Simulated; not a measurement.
# FH7N2Si2: Born-Oppenheimer dynamics

What does FH7N2Si2 do in its first 15 fs with a Langevin thermostat, with the temperature set to 1500 K?

Method: revPBE/def2-SVP with D4 dispersion; program: unnamed code, Gaussian basis.

## Step 1: The relaxed structure

The geometry comes from an earlier relaxation with PBE0-D4 in a triple-zeta def2 set; it is a stationary point, not always the lowest conformer.

SMILES `N[Si](N)(F)[SiH3]`, 12 atoms, charge 0, spin multiplicity 1.

Atoms are counted from 1 here; the program's logs count them from 0.

Bond lengths: N1–Si2 1.706 Å, N1–H6 1.006 Å, N1–H7 1.007 Å, Si2–N3 1.697 Å, Si2–F4 1.609 Å, Si2–Si5 2.345 Å, N3–H8 1.008 Å, N3–H9 1.006 Å, Si5–H10 1.490 Å, Si5–H11 1.488 Å, Si5–H12 1.491 Å. Angles: Si2–N1–H6 120.8°, Si2–N1–H7 120.4°, H6–N1–H7 112.0°, N1–Si2–N3 106.8°, N1–Si2–F4 103.3°, N1–Si2–Si5 118.2°, N3–Si2–F4 115.7°, N3–Si2–Si5 107.8°, F4–Si2–Si5 105.4°, Si2–N3–H8 121.1°, Si2–N3–H9 121.9°, H8–N3–H9 112.3°, Si2–Si5–H10 110.2°, Si2–Si5–H11 110.6°, Si2–Si5–H12 111.8°, H10–Si5–H11 108.1°, H10–Si5–H12 107.8°, H11–Si5–H12 108.2°.

## Step 2: The run

Input file in.yaml:

```yaml
crystal:
  periodic: [false, false, false]
  atoms:
    - {symbol: N, position_ang: [-1.751764, 0.730632, 0.109001]}
    - {symbol: Si, position_ang: [-0.444445, -0.364611, 0.130263]}
    - {symbol: N, position_ang: [0.094041, -0.453628, 1.737102]}
    - {symbol: F, position_ang: [-1.083569, -1.714934, -0.466855]}
    - {symbol: Si, position_ang: [1.413361, 0.098300, -1.223695]}
    - {symbol: H, position_ang: [-1.654825, 1.655753, 0.492737]}
    - {symbol: H, position_ang: [-2.430915, 0.699089, -0.633206]}
    - {symbol: H, position_ang: [-0.558661, -0.515214, 2.502753]}
    - {symbol: H, position_ang: [0.997644, -0.826363, 1.975377]}
    - {symbol: H, position_ang: [1.885976, 1.491227, -0.988103]}
    - {symbol: H, position_ang: [1.059263, -0.033086, -2.663447]}
    - {symbol: H, position_ang: [2.550693, -0.822368, -0.937927]}
basis:
  gaussian: {orbitals: def2-SVP}
hamiltonian: {xc: {name: revPBE}, dispersion: d4}
md: {timestep: 0.5 fs, n_steps: 30, ensemble: nvt_langevin, temperature: 1500, initial_velocities: maxwell_boltzmann, friction: 0.01, seed: 103}
```

Command:

```console
$ dft run in.yaml --threads 4 --pin off --events-out ev --progress --plain --max-ram 10444MiB
```

The log of the run:

```text
Functional definition: revPBE
  name "revPBE"
  cite "Zhang & Yang, Phys. Rev. Lett. 80, 890 (1998) doi:10.1103/PhysRevLett.80.890"
  cite "Perdew, Burke & Ernzerhof, Phys. Rev. Lett. 77, 3865 (1996) doi:10.1103/PhysRevLett.77.3865"
  parameter kappa = 1.245
  parameter beta = 0.06672455060314922
  exchange = pbe_x(kappa = kappa, mu = beta*pi^2/3)
  correlation = pbe_c(beta = beta)
1290 factors; their error is unknown
mean field evaluation 1: about -21540.3685 eV, gradient 8.5e1 eV
mean field evaluation 2: about -21489.9753 eV, gradient 1.6e2 eV
mean field evaluation 4: about -21554.2442 eV, gradient 1.4e1 eV
mean field evaluation 8: about -21554.6041 eV, gradient 1.8e-1 eV
mean field evaluation 16: about -21554.5076 eV, gradient 1.6e-3 eV
mean field -21554.50757980 eV, -792.1135433875 hartree, gradient 2.0e-5 eV, S^2 0.000000; 0 other end points of the search recorded, 0 dependent functions left out
the calculation of the forces begins
reference -21554.50762909 eV, -792.1135451991 hartree; 29, 29 occupied and 84, 84 virtual orbitals, 1290 factors
md step     0: t =     0.00 fs  T =  1375.0 K  F+E_penalty+E_count = -21555.28904712 eV  E_kin = 2.132790 eV  (30 SCF iters)
these checks for a lower state are left out or cut short: starts, cluster_reference, orbital_swaps, neighbouring_geometries, increment
1290 factors; their error is unknown
mean field -21554.46210555 eV, -792.1118722397 hartree, gradient 2.1e-5 eV, S^2 0.000000; 0 other end points of the search recorded, 0 dependent functions left out
the calculation of the forces begins
reference -21554.46215471 eV, -792.1118740465 hartree; 29, 29 occupied and 84, 84 virtual orbitals, 1290 factors
md step     1: t =     0.50 fs  T =  1349.4 K  F+E_penalty+E_count = -21555.24374670 eV  E_kin = 2.093107 eV  (29 SCF iters, 3 dispersion substeps)
these checks for a lower state are left out or cut short: starts, cluster_reference, orbital_swaps, neighbouring_geometries, increment
1290 factors; their error is unknown
mean field evaluation 32: about -21554.3764 eV, gradient 1.0e-3 eV
mean field -21554.37643664 eV, -792.1087239655 hartree, gradient 2.1e-5 eV, S^2 0.000000; 0 other end points of the search recorded, 0 dependent functions left out
the calculation of the forces begins
reference -21554.37648577 eV, -792.1087257710 hartree; 29, 29 occupied and 84, 84 virtual orbitals, 1290 factors
md step     2: t =     1.00 fs  T =  1252.1 K  F+E_penalty+E_count = -21555.15807340 eV  E_kin = 1.942154 eV  (30 SCF iters, 3 dispersion substeps)
[... from here on, the SCF cycles and remarks between the steps are left out ...]
md step     3: t =     1.50 fs  T =  1139.3 K  F+E_penalty+E_count = -21555.06090804 eV  E_kin = 1.767266 eV  (30 SCF iters, 3 dispersion substeps)
md step     4: t =     2.00 fs  T =  1080.5 K  F+E_penalty+E_count = -21554.97514082 eV  E_kin = 1.675978 eV  (30 SCF iters, 3 dispersion substeps)
md step     5: t =     2.50 fs  T =   955.8 K  F+E_penalty+E_count = -21554.92114960 eV  E_kin = 1.482573 eV  (30 SCF iters, 3 dispersion substeps)
md step     6: t =     3.00 fs  T =   974.5 K  F+E_penalty+E_count = -21554.89218170 eV  E_kin = 1.511621 eV  (29 SCF iters, 3 dispersion substeps)
md step     7: t =     3.50 fs  T =   966.0 K  F+E_penalty+E_count = -21554.87472548 eV  E_kin = 1.498345 eV  (30 SCF iters, 3 dispersion substeps)
md step     8: t =     4.00 fs  T =   987.4 K  F+E_penalty+E_count = -21554.85617712 eV  E_kin = 1.531618 eV  (31 SCF iters, 3 dispersion substeps)
md step     9: t =     4.50 fs  T =   949.6 K  F+E_penalty+E_count = -21554.82800717 eV  E_kin = 1.473002 eV  (31 SCF iters, 3 dispersion substeps)
md step    10: t =     5.00 fs  T =   898.1 K  F+E_penalty+E_count = -21554.79205011 eV  E_kin = 1.393108 eV  (31 SCF iters, 3 dispersion substeps)
md step    11: t =     5.50 fs  T =   833.8 K  F+E_penalty+E_count = -21554.74846266 eV  E_kin = 1.293320 eV  (31 SCF iters, 3 dispersion substeps)
md step    12: t =     6.00 fs  T =   748.4 K  F+E_penalty+E_count = -21554.69640667 eV  E_kin = 1.160834 eV  (31 SCF iters, 3 dispersion substeps)
md step    13: t =     6.50 fs  T =   763.7 K  F+E_penalty+E_count = -21554.64419203 eV  E_kin = 1.184597 eV  (31 SCF iters, 3 dispersion substeps)
md step    14: t =     7.00 fs  T =   773.3 K  F+E_penalty+E_count = -21554.60127133 eV  E_kin = 1.199451 eV  (31 SCF iters, 3 dispersion substeps)
md step    15: t =     7.50 fs  T =   734.1 K  F+E_penalty+E_count = -21554.57933044 eV  E_kin = 1.138739 eV  (30 SCF iters, 3 dispersion substeps)
md step    16: t =     8.00 fs  T =   707.9 K  F+E_penalty+E_count = -21554.58607393 eV  E_kin = 1.097969 eV  (30 SCF iters, 3 dispersion substeps)
md step    17: t =     8.50 fs  T =   679.2 K  F+E_penalty+E_count = -21554.60494218 eV  E_kin = 1.053586 eV  (30 SCF iters, 3 dispersion substeps)
md step    18: t =     9.00 fs  T =   707.6 K  F+E_penalty+E_count = -21554.62080329 eV  E_kin = 1.097587 eV  (31 SCF iters, 3 dispersion substeps)
md step    19: t =     9.50 fs  T =   675.5 K  F+E_penalty+E_count = -21554.61833000 eV  E_kin = 1.047836 eV  (29 SCF iters, 3 dispersion substeps)
md step    20: t =    10.00 fs  T =   715.4 K  F+E_penalty+E_count = -21554.58474186 eV  E_kin = 1.109718 eV  (29 SCF iters, 3 dispersion substeps)
md step    21: t =    10.50 fs  T =   605.0 K  F+E_penalty+E_count = -21554.53254465 eV  E_kin = 0.938428 eV  (30 SCF iters, 3 dispersion substeps)
md step    22: t =    11.00 fs  T =   640.1 K  F+E_penalty+E_count = -21554.48950864 eV  E_kin = 0.992936 eV  (31 SCF iters, 3 dispersion substeps)
md step    23: t =    11.50 fs  T =   618.9 K  F+E_penalty+E_count = -21554.46767895 eV  E_kin = 0.960065 eV  (30 SCF iters, 3 dispersion substeps)
md step    24: t =    12.00 fs  T =   657.0 K  F+E_penalty+E_count = -21554.47001848 eV  E_kin = 1.019105 eV  (30 SCF iters, 3 dispersion substeps)
md step    25: t =    12.50 fs  T =   677.2 K  F+E_penalty+E_count = -21554.48978037 eV  E_kin = 1.050444 eV  (31 SCF iters, 3 dispersion substeps)
md step    26: t =    13.00 fs  T =   652.2 K  F+E_penalty+E_count = -21554.52677915 eV  E_kin = 1.011578 eV  (31 SCF iters, 3 dispersion substeps)
md step    27: t =    13.50 fs  T =   651.1 K  F+E_penalty+E_count = -21554.57128488 eV  E_kin = 1.009920 eV  (30 SCF iters, 3 dispersion substeps)
md step    28: t =    14.00 fs  T =   688.1 K  F+E_penalty+E_count = -21554.60905003 eV  E_kin = 1.067300 eV  (30 SCF iters, 3 dispersion substeps)
md step    29: t =    14.50 fs  T =   746.5 K  F+E_penalty+E_count = -21554.62571553 eV  E_kin = 1.157964 eV  (31 SCF iters, 3 dispersion substeps)
these checks for a lower state are left out or cut short: starts, cluster_reference, orbital_swaps, neighbouring_geometries, increment
1290 factors; their error is unknown
mean field -21553.85097993 eV, -792.0894137875 hartree, gradient 9.5e-6 eV, S^2 0.000000; 0 other end points of the search recorded, 0 dependent functions left out
the calculation of the forces begins
reference -21553.85102952 eV, -792.0894156100 hartree; 29, 29 occupied and 84, 84 virtual orbitals, 1290 factors
1290 factors; their error is unknown
mean field evaluation 256: about -21553.2877 eV, gradient 2.0e1 eV
mean field -21553.85097993 eV, -792.0894137875 hartree, gradient 1.2e-5 eV, S^2 0.000000; 1 other end points of the search recorded, 0 dependent functions left out
the calculation of the forces begins
reference -21553.85102952 eV, -792.0894156100 hartree; 29, 29 occupied and 84, 84 virtual orbitals, 1290 factors
md step    30: t =    15.00 fs  T =   736.3 K  F+E_penalty+E_count = -21554.60985551 eV  E_kin = 1.142068 eV  (29 SCF iters, 3 dispersion substeps)
Total energy: -21554.60990510 eV, -792.1173037731 hartree
Atom 0 at    -1.920594     0.767388     0.253011 Å, force     0.665262     0.508676    -2.032524 eV/Å
Atom 1 at    -0.536021    -0.348515     0.160742 Å, force     1.460114    -0.406785    -0.214300 eV/Å
Atom 2 at     0.124461    -0.514037     1.771421 Å, force    -1.714429    -0.625080     0.401619 eV/Å
Atom 3 at    -1.171519    -1.768124    -0.431734 Å, force     0.061471     0.229333     0.042047 eV/Å
Atom 4 at     1.561066     0.228070    -1.221727 Å, force    -1.882104    -0.220544     0.744440 eV/Å
Atom 5 at    -1.395753     1.668807     0.084993 Å, force    -0.714473    -0.192611     0.526105 eV/Å
Atom 6 at    -2.447285     0.691967    -0.679916 Å, force     0.467398    -0.087428     1.307957 eV/Å
Atom 7 at    -0.584435    -1.073445     2.323280 Å, force     0.754666     0.701433    -0.102645 eV/Å
Atom 8 at     1.013251    -0.998632     1.866543 Å, force     0.379380    -0.141503    -0.135542 eV/Å
Atom 9 at     1.746677     1.677460    -1.021258 Å, force    -0.144290     0.731712    -0.349472 eV/Å
Atom 10 at     1.140553    -0.263423    -2.553122 Å, force     0.030404     0.239094    -0.648037 eV/Å
Atom 11 at     2.921101    -0.247110    -0.985876 Å, force     0.636601    -0.736299     0.460351 eV/Å
Dipole moment:     0.056783     0.100960     0.010649 e Å
```

Run time: 32 s. Hardware: 4 threads of AMD EPYC 7B13, shared host.

## Step 3: The trajectory

Every 2 steps, with energies from the start:

```csv
time (fs),T (K),potential (meV),Si2–Si5 (Å)
0.0,1375,0.0,2.345
1.0,1252,131.0,2.369
2.0,1080,313.9,2.392
3.0,975,396.9,2.412
4.0,987,432.9,2.430
5.0,898,497.0,2.447
6.0,748,592.6,2.461
7.0,773,687.8,2.474
8.0,708,703.0,2.486
9.0,708,668.2,2.499
10.0,715,704.3,2.512
11.0,640,799.5,2.525
12.0,657,819.0,2.540
13.0,652,762.3,2.552
14.0,688,680.0,2.565
15.0,736,679.2,2.577
```

Positions (Å) and forces (eV/Å) at 15.0 fs:

```xyz
12

N    -1.921    0.767    0.253    0.665    0.509   -2.033
Si   -0.536   -0.349    0.161    1.460   -0.407   -0.214
N     0.124   -0.514    1.771   -1.714   -0.625    0.402
F    -1.172   -1.768   -0.432    0.061    0.229    0.042
Si    1.561    0.228   -1.222   -1.882   -0.221    0.744
H    -1.396    1.669    0.085   -0.714   -0.193    0.526
H    -2.447    0.692   -0.680    0.467   -0.087    1.308
H    -0.584   -1.073    2.323    0.755    0.701   -0.103
H     1.013   -0.999    1.867    0.379   -0.142   -0.136
H     1.747    1.677   -1.021   -0.144    0.732   -0.349
H     1.141   -0.263   -2.553    0.030    0.239   -0.648
H     2.921   -0.247   -0.986    0.637   -0.736    0.460
```

## Step 4: What came out

```
                         quantity                          value
                           length             30 steps of 0.5 fs
temperature, first and last frame                    1375, 736 K
         temperature, second half  mean 681 K, from 605 to 747 K
           swing of the potential                        821 meV
                 range of Si2–Si5               2.345 to 2.577 Å
```

In words: Si2–Si5 swings most, by 0.23 Å; no bond breaks. A run of 15 fs gives no averages.
